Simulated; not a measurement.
**CdF2: response to strain**

Aim: deform CdF2 (equal xx and yy strain of -2 %) and compute stress, forces and field gradients with LAPW, PAW and all-electron datasets made for the crystal.

Program: an electronic-structure code. Level of theory: DFT LDA, scalar-relativistic. These are calculated values, not measurements.

## Step 1: The system as given

It takes space group Fm-3m (No. 225, cubic). The conventional cell has a = 5.388 Å, b = 5.388 Å, c = 5.388 Å, α = 90.00°, β = 90.00°, γ = 90.00°. Cd (site symmetry m-3m) is surrounded by 8 F at 2.33 Å. F (site symmetry -43m) is surrounded by 4 Cd at 2.33 Å.

Structure file:

```cif
data_structure
_symmetry_space_group_name_H-M 'Fm-3m'
_symmetry_Int_Tables_number 225
_cell_length_a 5.3880
_cell_length_b 5.3880
_cell_length_c 5.3880
_cell_angle_alpha 90.000
_cell_angle_beta 90.000
_cell_angle_gamma 90.000
_cell_volume 156.42
loop_
_atom_site_label
_atom_site_type_symbol
_atom_site_symmetry_multiplicity
_atom_site_Wyckoff_symbol
_atom_site_fract_x
_atom_site_fract_y
_atom_site_fract_z
_atom_site_occupancy
Cd1 Cd 4 a 0.00000 0.00000 0.00000 1
F1 F 8 c 0.25000 0.75000 0.75000 1
```

The file gives the conventional cell by its symmetry; the runs use the cell typed in the input.

Atoms are numbered in the order of the input: Cd1, F2, F3.

## Step 2: After the deformation

Space group Fm-3m before, I4/mmm after.

## Step 3: All-electron LAPW

input.yaml reads:

```yaml
crystal:
  lattice:
    - [0.0, 2.64012, 2.694]
    - [2.64012, 0.0, 2.694]
    - [2.64012, 2.64012, 0.0]
  atoms:
    - { symbol: Cd, position: [0.0, 0.0, 0.0] }
    - { symbol: F, position: [0.25, 0.25, 0.25] }
    - { symbol: F, position: [0.75, 0.75, 0.75] }
kpoints:
  mp_grid: { grid: [8, 8, 8] }
  band_path:
    path:
      - [0.0, 0.0, 0.0]
      - [0.0, 0.5, 0.5]
      - [0.25, 0.75, 0.5]
      - [0.0, 0.5, 0.0]
      - [0.0, 0.0, 0.0]
      - [0.5, 0.5, 0.0]
      - [0.37005, 0.62995, 0.0]
      - [-0.37005, 0.37005, 0.0]
      - [0.0, 0.0, 0.0]
    npoints: 5
scf:
  occupations: { method: fermi_dirac, width: 0.02 }
hamiltonian:
  xc: lda
  pseudopotentials: { kind: all_electron, lapw: { basis_error: 0.001 } }
output:
  forces: true
  stress: true
  eigenvalues: true
```

Started as:

```console
> dft run input.yaml --threads 1 --pin off --max-ram 4096MiB --backend cpu --events-out ev --progress --plain --runs-dir out
```

The log of the run:

```text
LAPW: plane waves up to 9.246 Å⁻¹, error target 1.0e-3 eV per atom; small_component_spin mean_spin; F in spheres of 1.035 Å, 7 of its electrons in bands, Dirac shells []; Cd in spheres of 1.267 Å, 30 of its electrons in bands, Dirac shells []
Engine: dft
Pseudopotentials: kind: all_electron
Pseudopotential: Cd, LAPW, valence charge 30, Koelling and Harmon's equation, gaussian nucleus
Pseudopotential: F, LAPW, valence charge 7, Koelling and Harmon's equation, gaussian nucleus
Functional definition: SPW92
  exchange = slater_x
  correlation = pw_c
Crystal: 3 atoms, lattice volume = 37.556 Å³
Basis set: ecut = 325.69216001312935 eV, 531 PW (Γ), exchange–correlation at level 2
Bands: 27, of which v1, the nominal top of the filled ones, is band 22 counted from 1 (21 counted from 0)
Symmetry: 16 space group operations
Space group: I4/mmm (ITA 139), of the structure as read, at distance tolerance 3.3e-5 Å
k-points: 59 of 512
Non-local potential: Cd, projectors of the file, none
Non-local potential: F, projectors of the file, none
Initial density: superposition of atomic densities (chi_scale 0.1, normalization cell, long waves kept (reshape's long-wave potential 0.00 eV rms))
Initial wavefunctions: plane waves of lowest kinetic energy (no species holds an atomic orbital)
Functional: x = slater, c = lda
iter 1 solved again at ethr=4.28e-3 eV; its pass at ethr=1.00e-1 eV (dr2=1.88e0 eV) is discarded
SCF iter   1: F=—  HF=-157509.925786 eV  |F-HF|=—  |Δ(HF+E_count)|=         —  Δρ=6.36e-2  dr2=1.88e0  ethr=4.28e-3  ⟨swp⟩=2.0  Hψ=9982  notcnv=0
preconditioner: auto → none  [insulator: Δε(μ)=3.944 eV  Ē_g=18.160 eV  σ=0.020 eV  W_gap=1.00  n_scr=14 (ndim 8)  ℏωp=30.9 eV  f_vac=0.122  D(μ)=0.00/eV (n_scr^D=0)  ε∞_Penn≈3.9]
iter 2 solved again at ethr=5.39e-5 eV; its pass at ethr=4.28e-3 eV (dr2=2.37e-2 eV) is discarded
SCF iter   2: F=—  HF=-157508.799774 eV  |F-HF|=—  |Δ(HF+E_count)|=    1.13e0  Δρ=1.12e-2  dr2=2.37e-2  ethr=5.39e-5  ⟨swp⟩=2.4  Hψ=8300  notcnv=0
SCF iter   3: F=—  HF=-157508.451039 eV  |F-HF|=—  |Δ(HF+E_count)|=   3.49e-1  Δρ=1.14e-2  dr2=6.38e-2  ethr=5.38e-5  ⟨swp⟩=3.0  Hψ=5751  notcnv=0
SCF iter   4: F=—  HF=-157508.429650 eV  |F-HF|=—  |Δ(HF+E_count)|=   2.14e-2  Δρ=6.57e-4  dr2=1.09e-4  ethr=5.38e-5  ⟨swp⟩=2.0  Hψ=4840  notcnv=0
SCF iter   5: F=—  HF=-157508.428465 eV  |F-HF|=—  |Δ(HF+E_count)|=   1.18e-3  Δρ=3.83e-4  dr2=5.18e-5  ethr=2.47e-7  ⟨swp⟩=3.0  Hψ=4719  notcnv=0
SCF iter   6: F=—  HF=-157508.428398 eV  |F-HF|=—  |Δ(HF+E_count)|=   6.73e-5  Δρ=2.57e-4  dr2=3.11e-5  ethr=1.18e-7  ⟨swp⟩=3.0  Hψ=4833  notcnv=0
SCF iter   7: F=—  HF=-157508.428383 eV  |F-HF|=—  |Δ(HF+E_count)|=   1.50e-5  Δρ=6.18e-5  dr2=1.80e-6  ethr=7.06e-8  ⟨swp⟩=2.0  Hψ=4543  notcnv=0
SCF iter   8: F=-157508.428382 eV  HF=-157508.428382 eV  |F-HF|=4.14e-8  |Δ(HF+E_count)|=   8.83e-7  Δρ=8.02e-6  dr2=3.02e-8  ethr=4.09e-9  ⟨swp⟩=2.0  Hψ=4543  notcnv=0
SCF 1 converged in 8 iterations: F = -157508.428382 eV  dr2 = 3.02e-8
NSCF: frozen V_eff on 41 k-points
SCF converged after 8 iterations
Free energy (F): -157508.428382 eV
Harris-Foulkes:  -157508.428382 eV  (|F-HF|=4.14e-8)
Internal energy: -157508.428382 eV  (E = F + TS)
E sigma→0 (E₀):  -157508.428382 eV
Fermi energy:    8.809961 eV
--- Per-component energies (eV) ---
  E_band       = -4233.436941
  E_kinetic    = 164683.760986
  E_xc         = -4608.308141
  E_electrostatic = -317583.881228  (all electrons and nuclei)
  E_smearing   = -0.000000  (= −TS)
  E_closure    = 0.000000  (closes the sum)
  E_atoms      = -157495.631609  (free atoms, spherical and without spin; not in F)
  Σ components = -157508.428382   (vs F -157508.428382, Δ=0.00e0)
  Basis errors (estimates in eV, not in F): energy 3.7e-4 per atom: plane waves 3.5e-4 (2.0e-4 summed), levels above the bands 0.0e0, relativity 4.8e-9, radial functions 2.3e-5, core shells 1.7e-7; eigenvalues (radial functions only) 1.7e-5; not estimated: angular momenta, meshes, grids; target (lapw.basis_error) 1.0e-3; muffin-tin radii F 1.035 Å, Cd 1.267 Å
--- Forces (eV/Å), atoms counted from 1 ---
  atom   1  Cd    -0.00000000     0.00000000    -0.00000000
  atom   2  F      0.00000000     0.00000000     0.00000000
  atom   3  F      0.00000000     0.00000000     0.00000000
  max |Σ_I F_I| component: 5.55e-17 eV/Å
--- Stress (GPa, compression-positive) ---
       -0.474489       0.000000       0.000000
        0.000000      -0.474489      -0.000000
        0.000000      -0.000000      -2.814690
  P = ⅓ Tr σ = -1.2546 GPa (-12.546 kbar)
--- Band table (eV; the first three rows and the last of 59) ---
  k-point 0: bands = ["-378.4342", "-378.4286", "-378.4231", "-378.4186", "-378.4186", "-90.7037", "-51.9003", "-51.9003", "-51.8925", "-13.3862", "-12.0892", "1.5392", "1.5458", "1.5458", "3.0050", "3.0200", "6.0709", "6.2544", "6.2544", "6.8757", "6.8757", "6.9381", "10.2535", "19.7923", "19.7923", "19.8365", "24.8079"]
  k-point 1: bands = ["-378.4342", "-378.4286", "-378.4231", "-378.4186", "-378.4186", "-90.7037", "-51.9007", "-51.9004", "-51.8927", "-13.3276", "-12.1417", "1.6071", "1.6142", "1.7316", "2.9811", "2.9948", "5.6819", "6.0628", "6.1486", "6.7446", "6.8781", "6.9080", "10.8663", "19.0789", "20.0514", "20.0685", "25.8685"]
  k-point 2: bands = ["-378.4342", "-378.4286", "-378.4231", "-378.4186", "-378.4186", "-90.7037", "-51.9016", "-51.9006", "-51.8931", "-13.1685", "-12.2830", "1.7595", "1.7756", "2.2414", "2.9610", "2.9676", "4.9049", "5.7764", "5.8412", "6.1523", "6.9077", "6.9098", "12.2261", "17.9017", "20.7011", "20.7301", "25.8777"]
  k-point 58: bands = ["-378.4342", "-378.4286", "-378.4231", "-378.4186", "-378.4186", "-90.7036", "-51.9015", "-51.9015", "-51.8957", "-12.8642", "-12.4905", "1.6826", "2.6920", "2.6920", "3.1472", "3.3246", "4.0691", "4.0691", "4.1209", "6.6184", "7.2408", "7.2408", "15.4044", "16.9322", "18.8714", "21.6620", "21.6620"]
```

It took 26 s on 1 thread of Arm Neoverse V2, shared host; peak memory 0.4 GiB.

This run gives: pressure -1.25 GPa; gap 2.92 eV, indirect from P to Γ.

## Step 4: Frozen-core PAW

input.yaml reads:

```yaml
crystal:
  lattice:
    - [0.0, 2.64012, 2.694]
    - [2.64012, 0.0, 2.694]
    - [2.64012, 2.64012, 0.0]
  atoms:
    - { symbol: Cd, position: [0.0, 0.0, 0.0] }
    - { symbol: F, position: [0.25, 0.25, 0.25] }
    - { symbol: F, position: [0.75, 0.75, 0.75] }
kpoints:
  mp_grid: { grid: [8, 8, 8] }
scf:
  occupations: { method: fermi_dirac, width: 0.02 }
hamiltonian:
  xc: lda
  pseudopotentials: { kind: paw }
output:
  forces: true
  stress: true
  eigenvalues: true
  efg: { contact_densities: true }
```

Started as:

```console
> dft run input.yaml --threads 1 --pin off --max-ram 4096MiB --backend cpu --events-out ev --progress --plain --runs-dir out
```

The log of the run:

```text
Cd: output.efg is read without spin–orbit coupling, which moves field gradients at and beside such atoms by some per cent and up to a factor of two; PAW files take it under magnetization.noncollinear and magnetization.spin_orbit
Engine: dft
Pseudopotentials: kind: paw
Pseudopotential: Cd, paw, valence charge 20, recommended cutoff 420 eV (normal)
Pseudopotential: F, paw, valence charge 7, recommended cutoff 420 eV (normal)
Functional definition: SPW92
  exchange = slater_x
  correlation = pw_c
Crystal: 3 atoms, lattice volume = 37.556 Å³
Basis set: ecut = 420 eV, 733 PW (Γ)
Bands: 21, of which v1, the nominal top of the filled ones, is band 17 counted from 1 (16 counted from 0)
Symmetry: 16 space group operations
Space group: I4/mmm (ITA 139), of the structure as read, at distance tolerance 3.3e-5 Å
k-points: 59 of 512
Non-local potential: Cd, projectors of the file, l = 0: 3, l = 1: 2, l = 2: 2, l = 3: 1
Non-local potential: F, projectors of the file, l = 0: 2, l = 1: 2, l = 2: 1
PAW form: soft (Blöchl's): semilocal exchange-correlation on the pseudo side does not see the compensation charge
PAW frozen core: Cd, regenerated for the run's functional, and the local potential with it (the file was generated under x = pbe(κ = 0.804, μ = 0.2195149727645171), c = pbe(β = 0.06672455060314922))
PAW frozen core: F, regenerated for the run's functional, and the local potential with it (the file was generated under x = pbe(κ = 0.804, μ = 0.2195149727645171), c = pbe(β = 0.06672455060314922))
PAW one-centre angular grid: Cd, 590 points (default); XC on 64 Gauss nodes
PAW one-centre angular grid: F, 110 points (default); XC on 64 Gauss nodes
Initial density: superposition of atomic densities (neutral atoms: chi_scale 0, normalization atom), corrected by the library's trained network
Initial wavefunctions: pseudopotential atomic-orbital guess
Functional: x = slater, c = lda
SCF iter   1: F=—  HF=-9706.391253 eV  |F-HF|=—  |Δ(HF+E_count)|=         —  Δρ=2.36e-2  dr2=1.48e-1  ethr=1.77e-3  ⟨swp⟩=5.2  Hψ=5160  notcnv=0
preconditioner: auto → none  [insulator: Δε(μ)=2.655 eV  Ē_g=16.348 eV  σ=0.020 eV  W_gap=1.00  n_scr=14 (ndim 8)  ℏωp=30.9 eV  f_vac=0.129  D(μ)=0.00/eV (n_scr^D=0)  ε∞_Penn≈4.6]
SCF iter   2: F=—  HF=-9706.355280 eV  |F-HF|=—  |Δ(HF+E_count)|=   3.60e-2  Δρ=1.22e-2  dr2=2.75e-2  ethr=4.35e-4  ⟨swp⟩=2.0  Hψ=2714  notcnv=0
SCF iter   3: F=—  HF=-9706.346607 eV  |F-HF|=—  |Δ(HF+E_count)|=   8.67e-3  Δρ=2.04e-3  dr2=7.36e-4  ethr=8.10e-5  ⟨swp⟩=2.0  Hψ=2234  notcnv=0
SCF iter   4: F=—  HF=-9706.346375 eV  |F-HF|=—  |Δ(HF+E_count)|=   2.32e-4  Δρ=8.58e-4  dr2=8.75e-5  ethr=2.16e-6  ⟨swp⟩=1.6  Hψ=1346  notcnv=0
SCF iter   5: F=—  HF=-9706.346332 eV  |F-HF|=—  |Δ(HF+E_count)|=   4.25e-5  Δρ=2.95e-5  dr2=1.61e-7  ethr=2.57e-7  ⟨swp⟩=2.0  Hψ=2006  notcnv=0
SCF iter   6: F=-9706.346332 eV  HF=-9706.346332 eV  |F-HF|=1.01e-9  |Δ(HF+E_count)|=   6.84e-9  Δρ=4.15e-6  dr2=3.32e-9  ethr=2.94e-10  ⟨swp⟩=4.7  Hψ=4528  notcnv=0
SCF 1 converged in 6 iterations: F = -9706.346332 eV  dr2 = 3.32e-9
SCF converged after 6 iterations
Free energy (F): -9706.346332 eV
Harris-Foulkes:  -9706.346332 eV  (|F-HF|=1.01e-9)
Internal energy: -9706.346332 eV  (E = F + TS)
E sigma→0 (E₀):  -9706.346332 eV
Fermi energy:    8.138278 eV
--- Per-component energies (eV) ---
  E_band       = -472.403921
  E_kinetic    = 915.952376
  E_local      = -4153.960294  (includes V_loc(G=0)·N_el)
  E_nonlocal   = 196.134622
  E_hartree    = 1835.936501
  E_xc         = -330.263044
  E_vxc        = -421.710770  (∫ρ·V_xc dr)
  E_paw        = -4325.686373  (= ΣΔE_a)
  E_vpaw       = -680.693762  (= ΣTr[D̂ρ^β])
  E_aug_tail   = 0.004089  (compensation charges beyond the density's cutoff)
  E_ewald      = -3845.457282
  E_core_change = 0.993072  (= ΣΔE_core)
  E_smearing   = -0.000000  (= −TS)
  E_closure    = 0.000000  (closes the sum)
  Σ components = -9706.346332   (vs F -9706.346332, Δ=0.00e0)
--- Forces (eV/Å), atoms counted from 1 ---
  atom   1  Cd    -0.00000000    -0.00000000     0.00000000
  atom   2  F      0.00000000     0.00000000     0.00000000
  atom   3  F     -0.00000000    -0.00000000     0.00000000
  max |Σ_I F_I| component: 6.94e-18 eV/Å
--- Stress (GPa, compression-positive) ---
       -0.516395       0.000000       0.000000
        0.000000      -0.516395       0.000000
        0.000000       0.000000      -2.863340
  P = ⅓ Tr σ = -1.2987 GPa (-12.987 kbar)
--- PAW observables at the nuclei: V_zz in 10²¹ V/m², potentials from the cell's mean, atoms counted from 1 ---
  atom   1  Cd V_zz =    -0.544899   η = 0.0000   by run symmetry: allowed
            electrostatic potential = -7706.795777 V   contact ρ = 1031643.972731 e/Å³
  atom   2  F  V_zz =    +0.597290   η = 0.0000   by run symmetry: allowed
            electrostatic potential = -740.397764 V   contact ρ = 3085.860186 e/Å³
  atom   3  F  V_zz =    +0.597290   η = 0.0000   by run symmetry: allowed
            electrostatic potential = -740.397764 V   contact ρ = 3085.860186 e/Å³
--- Band table (eV; the first three rows and the last of 59) ---
  k-point 0: bands = ["-91.4123", "-52.5977", "-52.5977", "-52.5891", "-14.0627", "-12.7634", "0.8626", "0.8694", "0.8694", "2.3262", "2.3406", "5.3937", "5.5775", "5.5775", "6.1958", "6.1958", "6.2583", "9.5898", "19.1184", "19.1184", "19.1630"]
  k-point 1: bands = ["-91.4123", "-52.5981", "-52.5978", "-52.5893", "-14.0040", "-12.8162", "0.9304", "0.9377", "1.0552", "2.3024", "2.3154", "5.0058", "5.3859", "5.4715", "6.0655", "6.1985", "6.2282", "10.2009", "18.4044", "19.3772", "19.3945"]
  k-point 2: bands = ["-91.4123", "-52.5990", "-52.5980", "-52.5897", "-13.8448", "-12.9579", "1.0827", "1.0990", "1.5649", "2.2822", "2.2883", "4.2291", "5.0991", "5.1640", "5.4747", "6.2282", "6.2302", "11.5574", "17.2267", "20.0260", "20.0548"]
  k-point 58: bands = ["-91.4122", "-52.5989", "-52.5989", "-52.5923", "-13.5401", "-13.1666", "1.0063", "2.0140", "2.0140", "2.4673", "2.6465", "3.3927", "3.3927", "3.4425", "5.9411", "6.5613", "6.5613", "14.7267", "16.2697", "18.1936", "20.9821"]
```

It took 3.2 s on 1 thread of Arm Neoverse V2, shared host; peak memory 0.35 GiB.

Read from it: pressure -1.30 GPa; gap on the k mesh 2.94 eV; Vzz Cd1 -0.54 (η = 0.00), F2 0.60 (η = 0.00) (10²¹ V/m²).

(Continued in part 2 of 2.)
